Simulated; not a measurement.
# CuSn5: a closer look at a trial structure, part 4 of 4

This session takes a relaxed cell of CuSn5 and sets out to compute bands, density of states and charges, tighten the relaxation, test it by its phonons and see how the gap depends on the level of theory.

DFT PBE, scalar-relativistic, plane waves, PAW. The steps go on from the part before.

## Step 8: The same geometry with PBEsol

input.yaml

```yaml
crystal:
  lattice:
    - [3.4991953593, 0.0, 0.0]
    - [-1.7495976796, 3.0303920739, 0.0]
    - [0.0, 0.0, 14.3725699822]
  atoms:
    - { symbol: Cu, position: [0.0, 0.0, 0.5] }
    - { symbol: Sn, position: [0.6666666667, 0.3333333333, 0.6278965835] }
    - { symbol: Sn, position: [0.3333333333, 0.6666666667, 0.3721034165] }
    - { symbol: Sn, position: [0.6666666667, 0.3333333333, 0.1878780098] }
    - { symbol: Sn, position: [0.0, 0.0, 0.0] }
    - { symbol: Sn, position: [0.3333333333, 0.6666666667, 0.8121219902] }
basis:
  ecutwfc: 420
kpoints:
  mp_grid: { grid: [12, 12, 4] }
  band_path:
    path:
      - [[0.0, 0.0, 0.0], [0.5, 0.0, 0.0], [0.33333333, 0.33333333, 0.0], [0.0, 0.0, 0.0], [0.0, 0.0, 0.5], [0.5, 0.0, 0.5], [0.33333333, 0.33333333, 0.5], [0.0, 0.0, 0.5]]
      - [[0.5, 0.0, 0.5], [0.5, 0.0, 0.0]]
      - [[0.33333333, 0.33333333, 0.5], [0.33333333, 0.33333333, 0.0]]
    npoints: 14
hamiltonian:
  xc: pbesol
scf:
  occupations: { method: gaussian, width: 0.1 }
  n_extra_bands: 15
output:
  forces: true
  stress: true
  eigenvalues: true
  populations: true
  dos: { projected: true, de: 0.02, nscf_kmesh: { grid: [15, 15, 5] } }
  bader: true
  write_density: true
  write_potential: true
  elf: true
  volumetric_format: npy
```

Launch:

```console
$ dft run input.yaml --threads 1 --pin off --max-ram 2560MiB --backend cpu --events-out ev --progress --plain --runs-dir out
```

Output:

```text
Warning: RAYON_NUM_THREADS=1 ignored (pool sized by the plan → 1); use --threads N
scf.n_extra_bands = 15 over 45 filled bands (N_el = 89.0): the run solves 60 bands
Engine: dft, aarch64-unknown-linux-gnu
Pseudopotentials: kind: paw
Pseudopotential: Cu, paw, valence charge 19, recommended cutoff 420 eV (normal), Cu.paw
Pseudopotential: Sn, paw, valence charge 14, recommended cutoff 420 eV (normal), Sn.paw
Functional definition: PBEsol
  exchange = pbesol_x
  correlation = pbesol_c
Crystal: 6 atoms, lattice volume = 152.406 Å³
Basis set: ecut = 420 eV, 2971 PW (Γ), exchange–correlation on 48×48×200 points (8 copies of the dense FFT grid, shifted against one another)
Bands: 60, of which v1, the nominal top of the filled ones, is band 45 counted from 1 (44 counted from 0)
Symmetry: 12 space group operations
Space group: P-3m1 (ITA 164), of the structure as read, at distance tolerance 5.3e-5 Å
k-points: 69 of 576
Non-local potential: Cu, projectors of the file, l = 0: 3, l = 1: 2, l = 2: 3, l = 3: 1
Non-local potential: Sn, projectors of the file, l = 0: 2, l = 1: 2, l = 2: 2, l = 3: 2
PAW form: soft (Blöchl's): semilocal exchange-correlation on the pseudo side does not see the compensation charge
PAW frozen core: Cu, regenerated for the run's functional, and the local potential with it (the file was generated under x = pbe(κ = 0.804, μ = 0.2195149727645171), c = pbe(β = 0.06672455060314922))
PAW frozen core: Sn, regenerated for the run's functional, and the local potential with it (the file was generated under x = pbe(κ = 0.804, μ = 0.2195149727645171), c = pbe(β = 0.06672455060314922))
PAW one-centre angular grid: Cu, 590 points (default); XC on 64 Gauss nodes
PAW one-centre angular grid: Sn, 590 points (default); XC on 64 Gauss nodes
Initial density: superposition of atomic densities (neutral atoms: chi_scale 0, normalization atom), corrected by the library's trained network
Initial wavefunctions: pseudopotential atomic-orbital guess
Functional: x = pbesol(κ = 0.804, μ = 0.12345679012345678), c = pbesol(β = 0.046)
SCF iter   1: F=—  HF=-36337.173530 eV  |F-HF|=—  |Δ(HF+E_count)|=         —  Δρ=6.59e-3  dr2=5.15e-2  ethr=1.77e-3  ⟨swp⟩=7.8  Hψ=18245  notcnv=0  defer=123
preconditioner: auto → Kerker (q_TF=auto, 2.494 Å⁻¹)  [metal: Δε(μ)=0.015 eV  Ē_g=19.314 eV  σ=0.100 eV  W_gap=0.08  n_scr=52 (ndim 8)  ℏωp=27.1 eV  f_vac=0.000  D(μ)=2.86/eV (n_scr^D=8)]
SCF iter   2: F=—  HF=-36337.164345 eV  |F-HF|=—  |Δ(HF+E_count)|=   9.19e-3  Δρ=1.42e-3  dr2=1.77e-2  ethr=5.79e-5  ⟨swp⟩=2.0  Hψ=5489  notcnv=0  defer=146
SCF iter   3: F=—  HF=-36337.163179 eV  |F-HF|=—  |Δ(HF+E_count)|=   1.17e-3  Δρ=9.01e-4  dr2=8.63e-3  ethr=1.99e-5  ⟨swp⟩=1.0  Hψ=3583  notcnv=0  defer=146
SCF iter   4: F=—  HF=-36337.162414 eV  |F-HF|=—  |Δ(HF+E_count)|=   7.65e-4  Δρ=4.46e-4  dr2=1.14e-3  ethr=9.69e-6  ⟨swp⟩=1.3  Hψ=3607  notcnv=0  defer=146
SCF iter   5: F=—  HF=-36337.162357 eV  |F-HF|=—  |Δ(HF+E_count)|=   5.72e-5  Δρ=1.42e-4  dr2=9.35e-5  ethr=1.28e-6  ⟨swp⟩=1.2  Hψ=3597  notcnv=0  defer=146
SCF iter   6: F=—  HF=-36337.162348 eV  |F-HF|=—  |Δ(HF+E_count)|=   9.29e-6  Δρ=2.04e-5  dr2=2.68e-6  ethr=1.05e-7  ⟨swp⟩=1.6  Hψ=3738  notcnv=0  defer=146
SCF iter   7: F=—  HF=-36337.162348 eV  |F-HF|=—  |Δ(HF+E_count)|=   5.70e-7  Δρ=1.29e-5  dr2=3.90e-7  ethr=3.01e-9  ⟨swp⟩=2.0  Hψ=6568  notcnv=0  defer=146
SCF iter   8: F=-36337.162348 eV  HF=-36337.162348 eV  |F-HF|=5.24e-8  |Δ(HF+E_count)|=   3.68e-8  Δρ=3.06e-6  dr2=5.84e-8  ethr=1.12e-10  ⟨swp⟩=15.9  Hψ=32447  notcnv=0
SCF 1 converged in 8 iterations: F = -36337.162348 eV  dr2 = 5.84e-8
NSCF: frozen V_eff on 129 k-points
NSCF: frozen V_eff on 119 k-points
SCF converged after 8 iterations
Free energy (F): -36337.162348 eV
Harris-Foulkes:  -36337.162348 eV  (|F-HF|=5.24e-8)
Internal energy: -36337.148201 eV  (E = F + TS)
E sigma→0 (E₀):  -36337.155275 eV
Entropy (-TS):   -0.014147 eV (-2.358 meV/atom)
Fermi energy:    10.716390 eV
--- Per-component energies (eV) ---
  E_band       = -887.200251
  E_kinetic    = 1230.524950
  E_local      = -11926.189781  (includes V_loc(G=0)·N_el)
  E_nonlocal   = 240.188642
  E_hartree    = 6192.016151
  E_xc         = -1985.349853
  E_vxc        = -599.262279  (∫ρ·V_xc dr)
  E_paw        = -21947.373095  (= ΣΔE_a)
  E_vpaw       = -2216.478920  (= ΣTr[D̂ρ^β])
  E_aug_tail   = 0.000249  (compensation charges beyond the density's cutoff)
  E_ewald      = -8142.595864
  E_core_change = 1.630401  (= ΣΔE_core)
  E_smearing   = -0.014147  (= −TS)
  E_closure    = 0.000000  (closes the sum)
  Σ components = -36337.162348   (vs F -36337.162348, Δ=0.00e0)
--- Forces (eV/Å), atoms counted from 1 ---
  atom   1  Cu     0.00000000     0.00000000     0.00000000
  atom   2  Sn     0.00000000     0.00000000    -0.13323203
  atom   3  Sn    -0.00000000     0.00000000     0.13323203
  atom   4  Sn    -0.00000000     0.00000000     0.01093898
  atom   5  Sn     0.00000000    -0.00000000     0.00000000
  atom   6  Sn     0.00000000    -0.00000000    -0.01093898
  max |Σ_I F_I| component: 6.94e-18 eV/Å
--- Stress (GPa, compression-positive) ---
       -2.996328       0.000000       0.000000
        0.000000      -2.996328       0.000000
        0.000000       0.000000      -3.235647
  P = ⅓ Tr σ = -3.0761 GPa (-30.761 kbar)
--- Band table (eV; the first three rows and the last of 69) ---
  k-point 0: bands = ["-101.8616", "-59.4487", "-59.3643", "-59.3643", "-10.7592", "-10.7535", "-10.7535", "-10.7295", "-10.7295", "-10.6986", "-10.6986", "-10.6984", "-10.6980", "-10.6763", "-10.6763", "-10.6682", "-10.6682", "-10.6552", "-10.6552", "-10.6250", "-10.6181", "-10.6181", "-10.6166", "-10.6105", "-10.6105", "-10.5571", "-10.5571", "-10.5549", "-10.5549", "-0.1206", "0.5271", "0.7233", "2.5961", "3.1312", "6.7213", "7.2943", "7.5063", "7.5063", "7.6977", "7.6977", "7.9907", "12.0543", "13.0108", "15.6080", "15.6080", "15.9378", "15.9378", "16.1413", "16.1413", "16.9631", "16.9631", "17.2336", "17.2336", "17.6533", "19.3468", "19.4332", "19.5395", "19.7586", "19.7586", "19.9803"]
  k-point 1: bands = ["-101.8616", "-59.4487", "-59.3643", "-59.3643", "-10.7592", "-10.7535", "-10.7535", "-10.7295", "-10.7295", "-10.6988", "-10.6988", "-10.6984", "-10.6980", "-10.6762", "-10.6762", "-10.6683", "-10.6683", "-10.6550", "-10.6550", "-10.6250", "-10.6188", "-10.6188", "-10.6166", "-10.6095", "-10.6095", "-10.5593", "-10.5593", "-10.5530", "-10.5530", "-0.0744", "0.2898", "1.0407", "2.1722", "3.5589", "6.1729", "7.4516", "7.5063", "7.5063", "7.6977", "7.6977", "8.5488", "11.0819", "14.0355", "15.6268", "15.6268", "15.8533", "15.8533", "16.2628", "16.2628", "16.8122", "16.8122", "17.0192", "17.3410", "17.3410", "19.3699", "19.4818", "19.5330", "19.7204", "19.7204", "19.8017"]
  k-point 2: bands = ["-101.8616", "-59.4487", "-59.3643", "-59.3643", "-10.7592", "-10.7535", "-10.7535", "-10.7294", "-10.7294", "-10.6989", "-10.6989", "-10.6984", "-10.6981", "-10.6762", "-10.6762", "-10.6685", "-10.6685", "-10.6549", "-10.6549", "-10.6250", "-10.6193", "-10.6193", "-10.6166", "-10.6087", "-10.6087", "-10.5607", "-10.5607", "-10.5520", "-10.5520", "0.0612", "0.0661", "1.3793", "1.7637", "3.8860", "5.7747", "7.4818", "7.5063", "7.5063", "7.6977", "7.6977", "9.3591", "10.1359", "15.0480", "15.6561", "15.6561", "15.7848", "15.7848", "16.1138", "16.3974", "16.3974", "16.6583", "16.6583", "17.4123", "17.4123", "19.4412", "19.4507", "19.5136", "19.6832", "19.6832", "19.7422"]
  k-point 68: bands = ["-101.8615", "-59.4486", "-59.3652", "-59.3652", "-10.7651", "-10.7651", "-10.7489", "-10.7040", "-10.7040", "-10.7036", "-10.6719", "-10.6719", "-10.6697", "-10.6520", "-10.6520", "-10.6468", "-10.6393", "-10.6393", "-10.6306", "-10.6019", "-10.5928", "-10.5908", "-10.5908", "-10.5760", "-10.5690", "-10.5690", "-10.5648", "-10.5357", "-10.5357", "4.5696", "4.5696", "4.9518", "4.9518", "4.9600", "6.6189", "7.0849", "7.0849", "7.5248", "7.5248", "8.0600", "8.1990", "8.4254", "8.4254", "8.6412", "8.6939", "8.6939", "10.4438", "10.7345", "10.7345", "11.6657", "11.6657", "12.5430", "14.5215", "14.5215", "15.4745", "17.0941", "17.2061", "17.2061", "20.8831", "20.8831"]
--- Löwdin populations: 6 sites ---
  site symbol       q [e]
     0     Cu     18.4895
     1     Sn     14.1761
     2     Sn     14.1761
     3     Sn     13.9635
     4     Sn     13.9449
     5     Sn     13.9635
  spilling = 0.003217 (of n_electrons = 89.000000)
--- Bader charges: 6 sites ---
  site symbol  charge [e]  shift [e]
     0     Cu     -0.2836     0.0002
     1     Sn      0.1253     0.0001
     2     Sn      0.1253     0.0001
     3     Sn      0.0046     0.0000
     4     Sn      0.0238     0.0000
     5     Sn      0.0046     0.0000
  estimated error of the sums over rays = 2.4e-4 e
```

It took 2.5 min on 1 thread of Arm Neoverse V2, shared host; peak memory 0.93 GiB.

By site:

```tsv
atom	Löwdin electrons	Bader charge (e)	Bader volume (Å³)
Cu1	18.49	-0.28	16.7
Sn2	14.18	+0.13	25.2
Sn3	14.18	+0.13	25.2
Sn4	13.96	+0.00	28.4
Sn5	13.94	+0.02	28.5
Sn6	13.96	+0.00	28.4
```

The Löwdin counts miss 0.29 of the 89 electrons, which the atomic orbitals do not span, so they are no charges.

bands.tsv at the labelled points (eV, zero at the Fermi level; the bands nearest the Fermi level):

| point | band 42 | band 43 | band 44 | band 45 | band 46 | band 47 | band 48 | band 49 |
| --- | --- | --- | --- | --- | --- | --- | --- | --- |
| Γ | 1.34 | 2.29 | 4.89 | 4.89 | 5.22 | 5.22 | 5.42 | 5.42 |
| M | -2.75 | -2.33 | -2.11 | 0.20 | 1.08 | 1.10 | 1.45 | 1.60 |
| K | -2.57 | -2.46 | -1.51 | -1.17 | -1.17 | -1.05 | -1.05 | -0.87 |
| Γ | 1.34 | 2.29 | 4.89 | 4.89 | 5.22 | 5.22 | 5.42 | 5.42 |
| A | -0.58 | 4.33 | 4.94 | 4.94 | 5.07 | 5.07 | 5.40 | 5.68 |
| L | -2.46 | -2.09 | -1.52 | -0.72 | 0.06 | 1.62 | 1.74 | 2.47 |
| H | -2.29 | -2.29 | -2.08 | -2.02 | -2.02 | -0.27 | 0.02 | 0.02 |
| A | -0.58 | 4.33 | 4.94 | 4.94 | 5.07 | 5.07 | 5.40 | 5.68 |
| L | -2.46 | -2.09 | -1.52 | -0.72 | 0.06 | 1.62 | 1.74 | 2.47 |
| M | -2.75 | -2.33 | -2.11 | 0.20 | 1.08 | 1.10 | 1.45 | 1.60 |
| H | -2.29 | -2.29 | -2.08 | -2.02 | -2.02 | -0.27 | 0.02 | 0.02 |
| K | -2.57 | -2.46 | -1.51 | -1.17 | -1.17 | -1.05 | -1.05 | -0.87 |

States per cell in windows of 1 eV, from dos.tsv and pdos.tsv (zero at the Fermi level):

| from | to | total | Cu 3d | Sn 5s | Sn 5p |
| --- | --- | --- | --- | --- | --- |
| -8 | -7 | 2.28 | 0.05 | 1.50 | 0.65 |
| -7 | -6 | 2.70 | 0.12 | 1.94 | 0.57 |
| -6 | -5 | 1.71 | 0.07 | 1.32 | 0.28 |
| -5 | -4 | 1.12 | 0.31 | 0.11 | 0.61 |
| -4 | -3 | 8.39 | 6.07 | 0.31 | 1.90 |
| -3 | -2 | 5.35 | 2.64 | 0.44 | 2.11 |
| -2 | -1 | 3.13 | 0.33 | 0.52 | 2.13 |
| -1 | 0 | 2.97 | 0.13 | 0.47 | 2.19 |
| 0 | 1 | 3.17 | 0.08 | 0.39 | 2.47 |
| 1 | 2 | 3.73 | 0.05 | 0.28 | 3.05 |
| 2 | 3 | 3.79 | 0.05 | 0.21 | 3.13 |
| 3 | 4 | 3.57 | 0.03 | 0.15 | 2.95 |
| 4 | 5 | 2.98 | 0.02 | 0.08 | 2.42 |
| 5 | 6 | 2.77 | 0.01 | 0.06 | 1.55 |

A further 61 or so states lie below the table's range.

Density in a lattice plane of the grid's cell (edges 3.50 and 14.37 Å, at 0.000 of the third edge), which holds Cu and Sn.

Ten even steps from ' ' (0.05 e/Å³) to '@' (70.06 e/Å³):
```
            
            
            
            
            
            
            
            
            
@@          
            
            
            
            
            
            
            
            
            
::          
```
Columns run along the first of these edges and rows up along the second, over one cell in 6 and 20 even steps from the bottom left corner. Atoms in the plane (fractional): Cu at (0.00, 0.50), Sn at (0.00, 0.00).

ELF in the same plane.

Ten even steps from '0' (0.00) to '9' (0.93):
```
233233
332323
233333
233333
113331
013431
123332
333333
213331
921112
213331
333333
123332
013431
113331
233333
233333
332323
233233
013231
```
Columns run along the first of these edges and rows up along the second, over one cell in 6 and 20 even steps from the bottom left corner. Atoms in the plane (fractional): Cu at (0.00, 0.50), Sn at (0.00, 0.00).

Both are smooth fields of the valence electrons: close to the nuclei they are not physical.

## Step 9: The levels side by side

```tsv
level	gap (eV)	pressure (GPa)	CPU time	against the first
PBE	0.00	0.0	2.4 min	× 1
PBEsol	0.00	-3.1	2.5 min	× 1
```

All at the geometry relaxed with the first.

## Step 10: Outcome

This closing draws on all 4 parts.

```
                          quantity                          value
                               gap                   none (metal)
         states at the Fermi level           3.02 per eV per cell
                     Bader charges  Cu -0.28, Sn +0.00 to +0.12 e
                      gap (PBEsol)                   none (metal)
states at the Fermi level (PBEsol)           3.01 per eV per cell
            Bader charges (PBEsol)  Cu -0.28, Sn +0.00 to +0.13 e
```

**Reading.** It comes out metallic. Of the projected weight within 0.25 eV of the Fermi level, the largest part is Sn 5p (78 %). Bader charges reach 0.3 e, so charge transfer in this metal is small. All levels find a metal. At this fixed cell PBEsol gives -3.1 GPa, so it would relax to a smaller volume.
